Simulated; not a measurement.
# C₃H₂F₆: single points with varied inputs, part 2 of 2

Gaussian basis; the settings change from run to run. The steps go on from the part before.

### 7 BHLYP/6-31G

Options: atoms shaken by 0.03 Å, D3(BJ) dispersion, the search for lower states set to off.

The input, in.yaml:

```yaml
crystal:
  periodic: [false, false, false]
  atoms:
    - {symbol: F, position_ang: [-1.453000, 1.810311, 0.802202]}
    - {symbol: C, position_ang: [-0.247099, 1.123403, 0.476489]}
    - {symbol: F, position_ang: [0.349163, 0.934575, 1.691102]}
    - {symbol: C, position_ang: [-0.510576, -0.199911, -0.167180]}
    - {symbol: F, position_ang: [-1.033690, 0.092640, -1.373004]}
    - {symbol: F, position_ang: [-1.391575, -0.856794, 0.515350]}
    - {symbol: C, position_ang: [0.758925, -1.012196, -0.373935]}
    - {symbol: F, position_ang: [0.477016, -2.082289, -1.115514]}
    - {symbol: F, position_ang: [1.703440, -0.279318, -0.926656]}
    - {symbol: H, position_ang: [0.295011, 1.855698, -0.118302]}
    - {symbol: H, position_ang: [1.158445, -1.367394, 0.618373]}
basis:
  gaussian: {orbitals: 6-31G}
hamiltonian: {xc: {name: BHLYP}, dispersion: d3bj}
scf: {lower_state_search: off}
```

Launch:

```sh
$ dft run in.yaml --threads 2 --pin off --events-out ev --progress --plain --max-ram 32768MiB --backend cpu
```

Standard output (excerpt; [...] marks lines left out):

```text
Functional definition: BHLYP
  name "BHLYP"
  cite "Becke, J. Chem. Phys. 98, 1372 (1993) doi:10.1063/1.464304"
  cite "Becke, Phys. Rev. A 38, 3098 (1988) doi:10.1103/PhysRevA.38.3098"
  cite "Lee, Yang & Parr, Phys. Rev. B 37, 785 (1988) doi:10.1103/PhysRevB.37.785"
[...]
895 factors; integrals over basis functions are off by at most 1.7e-4 eV
[...]
mean field -19430.54459038 eV, -714.0593432003 hartree, gradient 4.9e-6 eV, S^2 0.000000; 0 other end points of the search recorded, 0 dependent functions left out
reference -19430.54468578 eV, -714.0593467061 hartree; 37, 37 occupied and 48, 48 virtual orbitals, 895 factors
Total energy: -19430.80501874 eV, -714.0689137662 hartree
Checks for a lower state left out: stability, starts, cluster_reference, orbital_swaps, neighbouring_geometries, increment
```

Run time: 1 s. Hardware: 2 threads of AMD EPYC 7R13, shared host.

### 8 RPBE/ANO-RCC-VTZP

Set apart from the defaults: multiplicity 3, restricted open-shell orbitals, a point charge of 1.00 e beside it.

The input, in.yaml:

```yaml
crystal:
  periodic: [false, false, false]
  atoms:
    - {symbol: F, position_ang: [-1.417002, 1.767648, 0.787223]}
    - {symbol: C, position_ang: [-0.252805, 1.159818, 0.519323]}
    - {symbol: F, position_ang: [0.382710, 0.908968, 1.685332]}
    - {symbol: C, position_ang: [-0.529652, -0.173899, -0.183836]}
    - {symbol: F, position_ang: [-1.060877, 0.093700, -1.389106]}
    - {symbol: F, position_ang: [-1.416822, -0.888278, 0.529663]}
    - {symbol: C, position_ang: [0.736442, -1.021607, -0.352035]}
    - {symbol: F, position_ang: [0.457631, -2.083905, -1.120388]}
    - {symbol: F, position_ang: [1.676759, -0.274361, -0.971561]}
    - {symbol: H, position_ang: [0.368637, 1.813286, -0.098591]}
    - {symbol: H, position_ang: [1.120378, -1.358470, 0.614477]}
basis:
  gaussian: {orbitals: ANO-RCC-VTZP, point_charges: [{charge: 1.00, position_ang: [6.107, -0.869, -0.297]}]}
magnetization: {spin_polarized: false, initial_magnetization: 2}
hamiltonian: {xc: {name: RPBE}}
output: {forces: true}
```

Launch:

```sh
$ dft run in.yaml --threads 2 --pin off --events-out ev --progress --plain --max-ram 32768MiB --backend cuda --devices 0, --max-vram 18GiB
```

Standard output (excerpt; [...] marks lines left out):

```text
Functional definition: RPBE
  name "RPBE"
  cite "Hammer, Hansen & Nørskov, Phys. Rev. B 59, 7413 (1999) doi:10.1103/PhysRevB.59.7413"
  cite "Perdew, Burke & Ernzerhof, Phys. Rev. Lett. 77, 3865 (1996) doi:10.1103/PhysRevLett.77.3865"
[...]
2037 factors; their error is unknown
[...]
mean field -19459.93454106 eV, -715.1394039667 hartree, gradient 8.8e-6 eV, S^2 2.000000; 10 other end points of the search recorded, 0 dependent functions left out
[...]
reference -19459.93461140 eV, -715.1394065515 hartree; 38, 36 occupied and 260, 262 virtual orbitals, 2037 factors
Total energy: -19459.93461140 eV, -715.1394065515 hartree
Relativity: scalar
Atom 0 at    -1.417002     1.767648     0.787223 Å, force    -0.397685     0.048900    -0.111649 eV/Å
Atom 1 at    -0.252805     1.159818     0.519323 Å, force     0.643679     1.661364     1.065814 eV/Å
Atom 2 at     0.382710     0.908968     1.685332 Å, force     0.317630    -0.165427     0.593402 eV/Å
Atom 3 at    -0.529652    -0.173899    -0.183836 Å, force    -0.864059    -1.308930     0.314080 eV/Å
Atom 4 at    -1.060877     0.093700    -1.389106 Å, force    -1.423332     0.554774    -1.808401 eV/Å
Atom 5 at    -1.416822    -0.888278     0.529663 Å, force    -0.412523    -0.297335     0.145359 eV/Å
Atom 6 at     0.736442    -1.021607    -0.352035 Å, force     0.566093    -0.001391    -1.380903 eV/Å
Atom 7 at     0.457631    -2.083905    -1.120388 Å, force    -0.429768    -0.827619     0.218388 eV/Å
Atom 8 at     1.676759    -0.274361    -0.971561 Å, force     0.977780     0.808028     0.102705 eV/Å
Atom 9 at     0.368637     1.813286    -0.098591 Å, force     0.244832     0.049864    -0.377701 eV/Å
Atom 10 at     1.120378    -1.358470     0.614477 Å, force     0.998565    -0.454549     1.179671 eV/Å
Dipole moment:    -1.105370     0.981274    -0.251095 e Å
```

Wall time 66 s (1 × H100 (card shared with other runs) with 2 threads of AMD EPYC 7R13, shared host); peak host memory 1.1 GiB.

Largest force 2.367 eV/Å, dipole 7.20 D.

### 9 wB97X-V/6-31++G**

Edit in.yaml of step 8 so:

```diff
@@ -15,5 +15,4 @@
 basis:
-  gaussian: {orbitals: ANO-RCC-VTZP, point_charges: [{charge: 1.00, position_ang: [6.107, -0.869, -0.297]}]}
-magnetization: {spin_polarized: false, initial_magnetization: 2}
-hamiltonian: {xc: {name: RPBE}}
+  gaussian: {orbitals: "6-31++G**"}
+hamiltonian: {xc: {name: wB97X-V}}
 output: {forces: true}
```

Launch:

```sh
$ dft run in.yaml --threads 2 --pin off --events-out ev --progress --plain --max-ram 32768MiB --backend cpu
```

Standard output (excerpt; [...] marks lines left out):

```text
Functional definition: wB97X-V
  name "wB97X-V"
  cite "Mardirossian & Head-Gordon, Phys. Chem. Chem. Phys. 16, 9904 (2014) doi:10.1039/C3CP54374A"
  cite "Becke, J. Chem. Phys. 107, 8554 (1997) doi:10.1063/1.475007"
  cite "Vydrov & Van Voorhis, J. Chem. Phys. 133, 244103 (2010) doi:10.1063/1.3521275"
[...]
      + integral(e_c_pw_opposite_spin*poly(b97_u_opposite, cos0, cos1)) + vv10(b, c)
1614 factors; their error is unknown
394 factors; integrals over basis functions are off by at most 8.9e-6 eV
[...]
mean field -19439.30615374 eV, -714.3813247149 hartree, gradient 5.3e-5 eV, S^2 0.000000; 0 other end points of the search recorded, 0 dependent functions left out
[...]
reference -19439.30615033 eV, -714.3813245897 hartree; 37, 37 occupied and 146, 146 virtual orbitals, 1614 factors
Total energy: -19439.30615033 eV, -714.3813245897 hartree
[...]
Atom 1 at    -0.252805     1.159818     0.519323 Å, force     0.248204     0.013174    -0.571253 eV/Å
Atom 2 at     0.382710     0.908968     1.685332 Å, force     0.297322    -0.151855     0.531558 eV/Å
Atom 3 at    -0.529652    -0.173899    -0.183836 Å, force     0.451197     0.142080     0.156416 eV/Å
Atom 4 at    -1.060877     0.093700    -1.389106 Å, force    -0.233315     0.127328    -0.552678 eV/Å
Atom 5 at    -1.416822    -0.888278     0.529663 Å, force    -0.397856    -0.326181     0.333793 eV/Å
Atom 6 at     0.736442    -1.021607    -0.352035 Å, force    -0.159227     0.014847     0.602120 eV/Å
Atom 7 at     0.457631    -2.083905    -1.120388 Å, force    -0.155943    -0.491795    -0.369453 eV/Å
Atom 8 at     1.676759    -0.274361    -0.971561 Å, force     0.414124     0.376003    -0.284824 eV/Å
Atom 9 at     0.368637     1.813286    -0.098591 Å, force     0.050305     0.070977    -0.034705 eV/Å
Atom 10 at     1.120378    -1.358470     0.614477 Å, force     0.049114    -0.039622     0.069201 eV/Å
Dipole moment:     0.312325     0.098355     0.108288 e Å
```

It took 13 s on 2 threads of AMD EPYC 7R13, shared host; peak memory 0.84 GiB.

Largest force 0.635 eV/Å, dipole 1.66 D.

### 10 CAM-B3LYP/cc-pVTZ-DK

Set apart from the defaults: charge -1, multiplicity 2, atoms shaken by 0.03 Å, D3(BJ) dispersion.

The input, in.yaml:

```yaml
crystal:
  periodic: [false, false, false]
  atoms:
    - {symbol: F, position_ang: [-1.349047, 1.729825, 0.835689]}
    - {symbol: C, position_ang: [-0.304853, 1.174082, 0.516196]}
    - {symbol: F, position_ang: [0.422865, 0.964037, 1.710632]}
    - {symbol: C, position_ang: [-0.495751, -0.169305, -0.184397]}
    - {symbol: F, position_ang: [-1.096174, 0.101331, -1.427831]}
    - {symbol: F, position_ang: [-1.433860, -0.914845, 0.490874]}
    - {symbol: C, position_ang: [0.745332, -0.966938, -0.294223]}
    - {symbol: F, position_ang: [0.507518, -2.113941, -1.099800]}
    - {symbol: F, position_ang: [1.756172, -0.306022, -0.956211]}
    - {symbol: H, position_ang: [0.376998, 1.803276, -0.100676]}
    - {symbol: H, position_ang: [1.143146, -1.376246, 0.631933]}
basis:
  gaussian: {orbitals: cc-pVTZ-DK}
total_charge: -1
magnetization: {spin_polarized: true, initial_magnetization: 1}
hamiltonian: {xc: {name: CAM-B3LYP}, dispersion: d3bj}
output: {forces: true}
```

Launch:

```sh
$ dft run in.yaml --threads 2 --pin off --events-out ev --progress --plain --max-ram 32768MiB --backend cuda --devices 0, --max-vram 18GiB
```

Standard output (excerpt; [...] marks lines left out):

```text
Functional definition: CAM-B3LYP
  name "CAM-B3LYP"
  cite "Yanai, Tew & Handy, Chem. Phys. Lett. 393, 51 (2004) doi:10.1016/j.cplett.2004.06.011"
  cite "Iikura, Tsuneda, Yanai & Hirao, J. Chem. Phys. 115, 3540 (2001) doi:10.1063/1.1383587"
  cite "Becke, Phys. Rev. A 38, 3098 (1988) doi:10.1103/PhysRevA.38.3098"
  cite "Lee, Yang & Parr, Phys. Rev. B 37, 785 (1988) doi:10.1103/PhysRevB.37.785"
  cite "Vosko, Wilk & Nusair, Can. J. Phys. 58, 1200 (1980) doi:10.1139/p80-159"
[...]
  # Exact exchange under (alpha + beta erf(omega r))/r, Becke's under what is left of 1/r.
[...]
1491 factors; their error is unknown
321 factors; integrals over basis functions are off by at most 6.8e-6 eV
[...]
mean field -19459.58494601 eV, -715.1265565856 hartree, gradient 2.4e-6 eV, S^2 0.751748; 6 other end points of the search recorded, 0 dependent functions left out
[...]
Atom 1 at    -0.304853     1.174082     0.516196 Å, force     6.192205    -4.075155    -4.119574 eV/Å
Atom 2 at     0.422865     0.964037     1.710632 Å, force     0.480285     0.091795     1.306998 eV/Å
Atom 3 at    -0.495751    -0.169305    -0.184397 Å, force     3.682067     0.415757     3.305573 eV/Å
Atom 4 at    -1.096174     0.101331    -1.427831 Å, force    -2.608035     0.583979    -3.295711 eV/Å
Atom 5 at    -1.433860    -0.914845     0.490874 Å, force    -0.739037    -0.469560     0.024633 eV/Å
Atom 6 at     0.745332    -0.966938    -0.294223 Å, force    -1.293415     1.098558    -0.733194 eV/Å
Atom 7 at     0.507518    -2.113941    -1.099800 Å, force    -0.200809    -0.721605     0.023750 eV/Å
Atom 8 at     1.756172    -0.306022    -0.956211 Å, force     0.122682     0.521482     0.528327 eV/Å
Atom 9 at     0.376998     1.803276    -0.100676 Å, force    -0.222589     0.099538     0.425085 eV/Å
Atom 10 at     1.143146    -1.376246     0.631933 Å, force     0.701786    -0.797692     0.665083 eV/Å
Dipole moment:    -0.147544     0.478502     0.150031 e Å
```

Wall time 44 s (1 × H100 (card shared with other runs) with 2 threads of AMD EPYC 7R13, shared host); peak host memory 0.98 GiB.

Largest force 8.481 eV/Å, ⟨S²⟩ 0.752.

### 11 The runs in one table

```csv
level,charge,multiplicity,geometry,functions,energy (eV),time
PBE0-DH/6-31++G**,0,1,relaxed,183,-19424.247,14 s
r2SCAN0/def2-mTZVPP,0,1,relaxed,211,-19441.693,11 s
HF/def2-TZVP,0,1,relaxed,291,-19366.476,26 s
SPW92/cc-pVTZ,0,1,scaled,298,-19308.120,14 s
r2SCAN/ANO-RCC-VTZP,0,1,relaxed,298,-19461.086,22 s
BHLYP/6-31G,0,1,shaken,85,-19430.805,1 s
RPBE/ANO-RCC-VTZP,0,3,"relaxed, point charge",298,-19459.935,66 s
wB97X-V/6-31++G**,0,1,relaxed,183,-19439.306,13 s
CAM-B3LYP/cc-pVTZ-DK,-1,2,shaken,298,-19459.733,44 s
```

### 12 What came out

The summary covers parts 1 to 2.

```
                                         quantity                    value
                                             runs                        9
                                         quickest         BHLYP/6-31G, 1 s
                                          slowest  RPBE/ANO-RCC-VTZP, 66 s
spread of total energies, same state and geometry                  94.6 eV
                  dipole, same state and geometry           1.50 to 1.79 D
```

In words: RPBE/ANO-RCC-VTZP took 66 times as long as BHLYP/6-31G. The jobs differ in tasks and options as well as level. The totals spread over 95 eV; they can't be compared across methods or bases. At the PBE0-D4/def2-TZVP geometry and in the same state, runs without warnings or point charges leave forces up to 1.05 eV/Å (HF/def2-TZVP), against 6.2 eV/Å where the atoms were moved. At that geometry and state the dipole changes by 19 % between the lowest and highest value.
